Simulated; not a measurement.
**BiTe: what changed settings do**

Aim: change settings of a sound input for BiTe at random, sound and unsound, see how each run ends, and step back from each failure until it runs.

Method: DFT PBE, scalar-relativistic, plane waves, PAW for the reference; the trials change it, as their inputs show.

7 further runs of the same task are left out: 3 that didn't finish, 4 set aside as unsound or not needed.

## Step 1: The starting structure

It takes space group R-3m (No. 166, trigonal). The conventional cell has a = 4.845 Å, b = 4.845 Å, c = 9.952 Å, α = 90.00°, β = 90.00°, γ = 120.00°. Around Bi (site symmetry -3m) lie 6 Te at 3.25 Å. Te (site symmetry -3m) has 6 Bi at 3.25 Å as nearest neighbours.

Coordinates:

```cif
data_structure
_symmetry_space_group_name_H-M 'R-3m:H'
_symmetry_Int_Tables_number 166
_cell_length_a 4.8454
_cell_length_b 4.8454
_cell_length_c 9.9519
_cell_angle_alpha 90.000
_cell_angle_beta 90.000
_cell_angle_gamma 120.000
_cell_volume 202.35
loop_
_atom_site_label
_atom_site_type_symbol
_atom_site_symmetry_multiplicity
_atom_site_Wyckoff_symbol
_atom_site_fract_x
_atom_site_fract_y
_atom_site_fract_z
_atom_site_occupancy
Bi1 Bi 3 b 0.33333 0.66667 0.16667 1
Te1 Te 3 a 0.00000 0.00000 0.00000 1
```

The structure comes from the Materials Project (structure only); it is used as listed.

## Step 2: The reference input

Input file input.yaml:

```yaml
crystal:
  lattice:
    - [2.4227077728, 1.3987509848, 3.3172919545]
    - [-2.4227077728, 1.3987509848, 3.3172919545]
    - [0.0, -2.7975019696, 3.3172919545]
  atoms:
    - { symbol: Bi, position: [0.5, 0.5, 0.5] }
    - { symbol: Te, position: [0.0, 0.0, 0.0] }
basis:
  ecutwfc: 420
kpoints:
  mp_grid: { grid: [6, 6, 6] }
hamiltonian:
  xc: pbe
scf:
  occupations: { method: gaussian, width: 0.1 }
output:
  forces: true
  stress: true
  eigenvalues: true
```

It was run beforehand and gave: -9688.3301 eV/atom at zero smearing, pressure -0.07 GPa, largest force 0.000 eV/Å, no gap on the mesh, in 6 SCF cycles and 5.2 s.

The inputs are trials, many of them unsound on purpose. Their numbers show the effect of the settings and aren't properties of the material. Energies are extrapolated to zero smearing. Many trials also carry a cap on SCF cycles, which stays when other changes are undone.

## Step 3: Trial 1

Changes to input.yaml since step 2:

```diff
@@ -9,3 +9,3 @@
 basis:
-  ecutwfc: 420
+  ecutwfc: 240
 kpoints:
```

Command:

```
> dft run input.yaml --threads 1 --pin off --max-ram 1331MiB --backend cpu --events-out ev --progress --plain --runs-dir out
```

Output, cut to the lines that bear on the results:

```text
Warning: basis.ecutwfc = 240 eV is below the records' recommended 420 eV, and the density's cutoff is lower with it unless basis.ecutrho_ratio is high enough to keep the records' density cutoff: compare with a run at a higher cutoff
Warning: RAYON_NUM_THREADS=1 ignored (pool sized by the plan → 1); use --threads N
[...]
Pseudopotentials: kind: paw
Pseudopotential: Bi, paw, valence charge 15, recommended cutoff 420 eV (normal), Bi.paw
Pseudopotential: Te, paw, valence charge 16, recommended cutoff 420 eV (normal), Te.paw
Functional definition: PBE
[...]
Crystal: 2 atoms, lattice volume = 67.449 Å³
Basis set: ecut = 240 eV, 567 PW (Γ), exchange–correlation on 48×48×48 points (8 copies of the dense FFT grid, shifted against one another)
Bands: 20, of which v1, the nominal top of the filled ones, is band 16 counted from 1 (15 counted from 0)
Symmetry: 12 space group operations
Space group: R-3m (ITA 166), of the structure as read, at distance tolerance 4.1e-5 Å
k-points: 32 of 216
[...]
SCF iter   1: F=—  HF=-19373.803909 eV  |F-HF|=—  |Δ(HF+E_count)|=         —  Δρ=1.71e-2  dr2=7.67e-2  ethr=1.77e-3  ⟨swp⟩=5.8  Hψ=2918  notcnv=0
[...]
SCF iter   7: F=-19373.740004 eV  HF=-19373.740004 eV  |F-HF|=1.33e-8  |Δ(HF+E_count)|=   1.58e-7  Δρ=4.38e-6  dr2=1.72e-8  ethr=3.23e-10  ⟨swp⟩=6.7  Hψ=2770  notcnv=0
[...]
SCF converged after 7 iterations
Free energy (F): -19373.740004 eV
[...]
E sigma→0 (E₀):  -19373.737033 eV
Entropy (-TS):   -0.005943 eV (-2.972 meV/atom)
Fermi energy:    9.873202 eV
[...]
--- Forces (eV/Å), atoms counted from 1 ---
  atom   1  Bi     0.00000000     0.00000000    -0.00000000
  atom   2  Te     0.00000000     0.00000000     0.00000000
[...]
--- Stress (GPa, compression-positive) ---
        0.334710       0.000000      -0.000000
       -0.000000       0.334710       0.000000
       -0.000000       0.000000      -0.124965
  P = ⅓ Tr σ = 0.1815 GPa (1.815 kbar)
--- Band table (eV; the first three rows and the last of 32) ---
  k-point 0: bands = ["-27.8366", "-27.8366", "-27.8222", "-27.8222", "-27.7234", "-13.5954", "-13.5954", "-13.5489", "-13.5489", "-13.4710", "-3.6605", "1.5085", "6.9887", "6.9887", "8.2791", "11.8255", "12.4386", "12.4386", "13.9459", "13.9459"]
[...]
```

Run time: 3.1 s. Hardware: 1 thread of an x86-64 CPU, shared host; peak memory 0.32 GiB.

The run converges in 7 SCF iterations on 32 irreducible k-points: energy 1.46 eV per atom above the reference, pressure 0.18 GPa, no gap on the mesh. It warns that the cutoff lies under the recommended one.

## Step 4: Trial 2

Changes to input.yaml since step 2:

```diff
@@ -10,2 +10,3 @@
   ecutwfc: 420
+  precision: f64
 kpoints:
@@ -16,2 +17,4 @@
   occupations: { method: gaussian, width: 0.1 }
+  max_iter: 8
+  convergence: { dr2_threshold: "1e-18 eV" }
 output:
```

Command:

```
> dft run input.yaml --threads 1 --pin off --max-ram 1331MiB --backend cpu --events-out ev --progress --plain --runs-dir out
```

Output:

```text
Warning: RAYON_NUM_THREADS=1 ignored (pool sized by the plan → 1); use --threads N
Engine: dft, x86_64-unknown-linux-gnu
Pseudopotentials: kind: paw
Pseudopotential: Bi, paw, valence charge 15, recommended cutoff 420 eV (normal), Bi.paw
Pseudopotential: Te, paw, valence charge 16, recommended cutoff 420 eV (normal), Te.paw
Functional definition: PBE
  parameter kappa = 0.804
  parameter beta = 0.06672455060314922
  exchange = pbe_x(kappa = kappa, mu = beta*pi^2/3)
  correlation = pbe_c(beta = beta)
Crystal: 2 atoms, lattice volume = 67.449 Å³
Basis set: ecut = 420 eV, 1307 PW (Γ), exchange–correlation on 60×60×60 points (8 copies of the dense FFT grid, shifted against one another)
Bands: 20, of which v1, the nominal top of the filled ones, is band 16 counted from 1 (15 counted from 0)
Symmetry: 12 space group operations
Space group: R-3m (ITA 166), of the structure as read, at distance tolerance 4.1e-5 Å
k-points: 32 of 216
Non-local potential: Bi, projectors of the file, l = 0: 2, l = 1: 2, l = 2: 2, l = 3: 2
Non-local potential: Te, projectors of the file, l = 0: 2, l = 1: 2, l = 2: 2, l = 3: 2
PAW form: soft (Blöchl's): semilocal exchange-correlation on the pseudo side does not see the compensation charge
PAW one-centre angular grid: Bi, 590 points (default); XC on 64 Gauss nodes
PAW one-centre angular grid: Te, 590 points (default); XC on 64 Gauss nodes
Initial density: superposition of atomic densities (neutral atoms: chi_scale 0, normalization atom), corrected by the library's trained network
Initial wavefunctions: pseudopotential atomic-orbital guess
Functional: x = pbe(κ = 0.804, μ = 0.2195149727645171), c = pbe(β = 0.06672455060314922)
SCF iter   1: F=—  HF=-19376.664983 eV  |F-HF|=—  |Δ(HF+E_count)|=         —  Δρ=7.67e-4  dr2=6.64e-4  ethr=1.77e-3  ⟨swp⟩=6.3  Hψ=3263  notcnv=0
preconditioner: auto → Kerker (q_TF=auto, 2.397 Å⁻¹)  [metal: Δε(μ)=0.046 eV  Ē_g=9.422 eV  σ=0.100 eV  W_gap=0.25  n_scr=14 (ndim 8)  ℏωp=15.0 eV  f_vac=0.001  D(μ)=1.18/eV (n_scr^D=6)]
SCF iter   2: F=—  HF=-19376.663041 eV  |F-HF|=—  |Δ(HF+E_count)|=   1.94e-3  Δρ=5.18e-4  dr2=2.52e-4  ethr=2.14e-6  ⟨swp⟩=3.3  Hψ=1590  notcnv=0
SCF iter   3: F=—  HF=-19376.663041 eV  |F-HF|=—  |Δ(HF+E_count)|=   4.50e-9  Δρ=1.92e-4  dr2=3.84e-5  ethr=8.12e-7  ⟨swp⟩=2.5  Hψ=1017  notcnv=0
SCF iter   4: F=—  HF=-19376.663066 eV  |F-HF|=—  |Δ(HF+E_count)|=   2.54e-5  Δρ=1.02e-4  dr2=4.92e-6  ethr=1.24e-7  ⟨swp⟩=2.0  Hψ=761  notcnv=0
SCF iter   5: F=—  HF=-19376.663065 eV  |F-HF|=—  |Δ(HF+E_count)|=   1.10e-6  Δρ=2.06e-5  dr2=2.52e-7  ethr=1.59e-8  ⟨swp⟩=2.1  Hψ=1073  notcnv=0
SCF iter   6: F=—  HF=-19376.663065 eV  |F-HF|=—  |Δ(HF+E_count)|=   1.01e-7  Δρ=8.31e-6  dr2=3.96e-8  ethr=8.11e-10  ⟨swp⟩=3.0  Hψ=2491  notcnv=0
SCF iter   7: F=—  HF=-19376.663065 eV  |F-HF|=—  |Δ(HF+E_count)|=   5.94e-9  Δρ=3.79e-6  dr2=9.64e-9  ethr=1.28e-10  ⟨swp⟩=1.0  Hψ=1973  notcnv=0
SCF iter   8: F=—  HF=-19376.663065 eV  |F-HF|=—  |Δ(HF+E_count)|=   2.55e-9  Δρ=1.57e-6  dr2=1.57e-9  ethr=3.11e-11  ⟨swp⟩=1.0  Hψ=1720  notcnv=0
Error: did not converge after 8 iterations: dr2 = 1.57e-9 (threshold 1.00e-18), under the density mixer `msr1`, which `scf.mixing.algorithm: auto` chose by the deck's other keys (type `scf.mixing.algorithm: msr1` to keep it); raise `scf.max_iter`, which need not help a stalled SCF, or adjust the mixing (`scf.mixing`) or, under a smearing, its width (`scf.occupations.width`, in either direction: another width is another result); this SCF holds its density and magnetisation to the symmetry operations that it keeps, and cannot end on a state that breaks one of them: if the state sought breaks one, re-run with `crystal.symmetry.detect: false`, without `crystal.symmetry.time_reversal: true`, on a non-collinear deck whose state breaks time reversal, with `crystal.symmetry.time_reversal: false` beside it (there exact exchange or a DFT+U term alone can polarise the run; a magnetic state wants starting moments), where the deck allows it (that run may end on another state, and need not converge either); this run sums exchange and correlation on more points than the dense box has (`basis.xc_grid`), where a deck that converges on the dense box may not converge: try another level (where the key is left out runs that use forces, runs that use the stress, dielectric runs by a finite field, finite-displacement phonons, runs of phonons.displacement_patterns under a GGA or a meta-GGA, phonons by method: dfpt, dielectric runs by the response, runs on support functions, runs on PAW files under a meta-GGA or a hybrid on one, runs at kind: all_electron or under a hybrid on a GGA, runs under a text's formulas of a gradient, and runs on PAW files that evaluate rPW86 or Becke's exchange or LYP's correlation can take a finer level, which can go by the root key accuracy; a number is taken as typed), or, where it is served, `1`, the dense box, on which forces and the stress change with where the atoms sit on the grid; a lower level also moves a field's Born charges, by the response (dielectric, § Limitations, in the input reference) or by a finite field; under a meta-GGA, try another mixer (`scf.mixing.algorithm: anderson` or `broyden`); mind that the stability of the state on which such a run converges can go unchecked at the default of `scf.lower_state_search`; see `basis.xc_grid`, Limitations — the other mixer that `auto` picks from is left to try (`scf.mixing.algorithm: broyden`); it can need more iterations, either can converge an SCF that the other leaves open, and the two can end on different states; the input reference at `scf.mixing.algorithm` says more, and from which start to try it
```

Wall time 5.2 s (1 thread of an x86-64 CPU, shared host); peak memory 0.33 GiB.

The run stops unconverged after 8 SCF iterations.

## Step 5: Trial 2, with the SCF limits set back

Changes to input.yaml since step 4:

```diff
@@ -17,4 +17,3 @@
   occupations: { method: gaussian, width: 0.1 }
-  max_iter: 8
-  convergence: { dr2_threshold: "1e-18 eV" }
+  max_iter: 52
 output:
```

Command:

```
> dft run input.yaml --threads 1 --pin off --max-ram 1331MiB --backend cpu --events-out ev --progress --plain --runs-dir out
```

Output, cut to the lines that bear on the results:

```text
Warning: RAYON_NUM_THREADS=1 ignored (pool sized by the plan → 1); use --threads N
[...]
Pseudopotentials: kind: paw
Pseudopotential: Bi, paw, valence charge 15, recommended cutoff 420 eV (normal), Bi.paw
Pseudopotential: Te, paw, valence charge 16, recommended cutoff 420 eV (normal), Te.paw
Functional definition: PBE
[...]
Crystal: 2 atoms, lattice volume = 67.449 Å³
Basis set: ecut = 420 eV, 1307 PW (Γ), exchange–correlation on 60×60×60 points (8 copies of the dense FFT grid, shifted against one another)
Bands: 20, of which v1, the nominal top of the filled ones, is band 16 counted from 1 (15 counted from 0)
Symmetry: 12 space group operations
Space group: R-3m (ITA 166), of the structure as read, at distance tolerance 4.1e-5 Å
k-points: 32 of 216
[...]
SCF iter   1: F=—  HF=-19376.664983 eV  |F-HF|=—  |Δ(HF+E_count)|=         —  Δρ=7.67e-4  dr2=6.64e-4  ethr=1.77e-3  ⟨swp⟩=6.3  Hψ=3263  notcnv=0
[...]
SCF iter   6: F=-19376.663065 eV  HF=-19376.663065 eV  |F-HF|=2.82e-8  |Δ(HF+E_count)|=   1.01e-7  Δρ=8.32e-6  dr2=3.97e-8  ethr=3.23e-10  ⟨swp⟩=8.5  Hψ=3513  notcnv=0
[...]
SCF converged after 6 iterations
Free energy (F): -19376.663065 eV
[...]
E sigma→0 (E₀):  -19376.660115 eV
Entropy (-TS):   -0.005901 eV (-2.950 meV/atom)
Fermi energy:    9.825392 eV
[...]
--- Forces (eV/Å), atoms counted from 1 ---
  atom   1  Bi     0.00000000     0.00000000    -0.00000000
  atom   2  Te     0.00000000     0.00000000     0.00000000
[...]
--- Stress (GPa, compression-positive) ---
        0.010357      -0.000000      -0.000000
       -0.000000       0.010357       0.000000
       -0.000000      -0.000000      -0.232018
  P = ⅓ Tr σ = -0.0704 GPa (-0.704 kbar)
--- Band table (eV; the first three rows and the last of 32) ---
  k-point 0: bands = ["-27.3779", "-27.3779", "-27.3396", "-27.3396", "-27.3242", "-13.3792", "-13.3792", "-13.3651", "-13.3651", "-13.3500", "-3.6237", "1.5881", "6.9413", "6.9413", "8.2436", "11.7340", "12.3643", "12.3643", "13.9419", "13.9419"]
[...]
```

Wall time 5.6 s (1 thread of an x86-64 CPU, shared host); peak memory 0.36 GiB.

The run converges in 6 SCF iterations on 32 irreducible k-points: the reference's energy to 0.01 meV per atom, pressure -0.07 GPa, no gap on the mesh.

## Step 6: Trial 3

Changes to input.yaml since step 2:

```diff
@@ -9,3 +9,3 @@
 basis:
-  ecutwfc: 420
+  ecutwfc: "0.4 keV"
 kpoints:
@@ -16,2 +16,4 @@
   occupations: { method: gaussian, width: 0.1 }
+  eigensolver: { mixed_precision: false }
+  max_iter: 50
 output:
```

Command:

```
> dft run input.yaml --threads 1 --pin off --max-ram 1331MiB --backend cpu --events-out ev --progress --plain --runs-dir out
```

Output:

```text
Error: YAML parse error: error: line 10 column 12: unknown unit factor `keV`
  --> <input>:10:12
   |
 8 |     - { symbol: Te, position: [0.0, 0.0, 0.0] }
 9 | basis:
10 |   ecutwfc: "0.4 keV"
   |            ^ unknown unit factor `keV`
11 | kpoints:
12 |   mp_grid: { grid: [6, 6, 6] }
   |
```

Run time: 0.04 s. Hardware: 1 thread, shared host; peak memory 0.05 GiB.

The program refuses the input.

## Step 7: Trial 3, with the wavefunction cutoff set back

Changes to input.yaml since step 6:

```diff
@@ -9,3 +9,3 @@
 basis:
-  ecutwfc: "0.4 keV"
+  ecutwfc: 420
 kpoints:
```

Command:

```
> dft run input.yaml --threads 1 --pin off --max-ram 1331MiB --backend cpu --events-out ev --progress --plain --runs-dir out
```

Output, cut to the lines that bear on the results:

```text
[...]
SCF converged after 6 iterations
Free energy (F): -19376.663065 eV
[...]
E sigma→0 (E₀):  -19376.660115 eV
Entropy (-TS):   -0.005901 eV (-2.950 meV/atom)
Fermi energy:    9.825392 eV
[...]
--- Forces (eV/Å), atoms counted from 1 ---
  atom   1  Bi     0.00000000     0.00000000    -0.00000000
  atom   2  Te     0.00000000    -0.00000000    -0.00000000
[...]
--- Stress (GPa, compression-positive) ---
        0.010357       0.000000      -0.000000
        0.000000       0.010357       0.000000
       -0.000000       0.000000      -0.232017
  P = ⅓ Tr σ = -0.0704 GPa (-0.704 kbar)
--- Band table (eV; the first three rows and the last of 32) ---
  k-point 0: bands = ["-27.3779", "-27.3779", "-27.3396", "-27.3396", "-27.3242", "-13.3792", "-13.3792", "-13.3651", "-13.3651", "-13.3500", "-3.6237", "1.5881", "6.9413", "6.9413", "8.2436", "11.7340", "12.3643", "12.3643", "13.9419", "13.9419"]
[...]
```

Wall time 5.3 s (1 thread of an x86-64 CPU, shared host); peak memory 0.36 GiB.

The run converges in 6 SCF iterations on 32 irreducible k-points: the reference's energy to 0.01 meV per atom, pressure -0.07 GPa, no gap on the mesh.

## Step 8: Results

| trial | keys drawn | first outcome | set back | last run, energy against the reference (per atom) | its CPU time |
| --- | --- | --- | --- | --- | --- |
| 1 | the wavefunction cutoff | converged | none | 1.46 eV | 2.9 s |
| 2 | the SCF limits, the grid and accuracy keys | not converged | the SCF limits | 0.00 meV | 5 s |
| 3 | the wavefunction cutoff, the solver | refused | the wavefunction cutoff | 0.00 meV | 4.8 s |

Of the 3 drawn inputs in this table 1 converged at once. Energies (at zero smearing) are compared only where functional, U, dispersion, potentials, charge, fields and number of atoms are the reference's. Settings here are deliberately varied, not converged.
